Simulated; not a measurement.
Crystal: Ge2W.

```
W Ge
1.0
    -1.66000    1.66000    4.09600
     1.66000   -1.66000    4.09600
     1.66000    1.66000   -4.09600
W Ge
1 2
Direct
  0.00000 0.00000 0.00000
  0.66670 0.66670 0.00000
  0.33330 0.33330 0.00000
```

- Program: an electronic-structure code
- Task: relaxation of cell and atoms
- Functional: PBE
- Potentials or basis: built-in PAW
- Cutoff: 420 eV (not typed: the program's choice for these potentials)
- k mesh: 8 × 8 × 8
- Occupations: fermi-dirac, width 0.05 eV
- Spin: spin-orbit coupling, no magnetisation

At the start: volume 15.05 Å³/atom.

**Question.** Where does the relaxation end?

**Answer.** It ends after 5 steps and the volume is 15.45 Å³/atom (+2.7 %); space group I4/mmm (No. 139, to 0.05 Å).

The path:
| step | energy change (eV) | largest force (eV/Å) | volume (Å³) |
| --- | --- | --- | --- |
| 1 | 0.0000 | 0.5829 | 45.15 |
| 2 | -0.0279 | 0.1010 | 47.10 |
| 3 | -0.0359 | 0.0517 | 46.26 |
| 4 | -0.0361 | 0.0070 | 46.35 |
| 5 | -0.0365 | 0.0069 | 46.35 |

Final structure:
```
CELL_PARAMETERS angstrom
-1.67329 1.67329 4.13847
1.67329 -1.67329 4.13847
1.67329 1.67329 -4.13847
ATOMIC_POSITIONS crystal
W 0.00000 0.00000 0.00000
Ge 0.66225 0.66225 0.00000
Ge 0.33775 0.33775 0.00000
```

Caveat: the plane-wave basis is chosen anew once the cell has moved, so the energies of steps on either side of that aren't comparable.

Time and hardware: the PBE cell relaxation with spin-orbit coupling behind this (3 atoms in its input) took 70 s of wall time on 2 threads of Arm Neoverse V1, with a peak memory of 0.64 GiB. The command was `dft run input.yaml --threads 2 --pin off --max-ram 5632MiB --backend cpu --events-out ev --progress --plain --runs-dir out`. The host was shared with other jobs. The program was a development build.
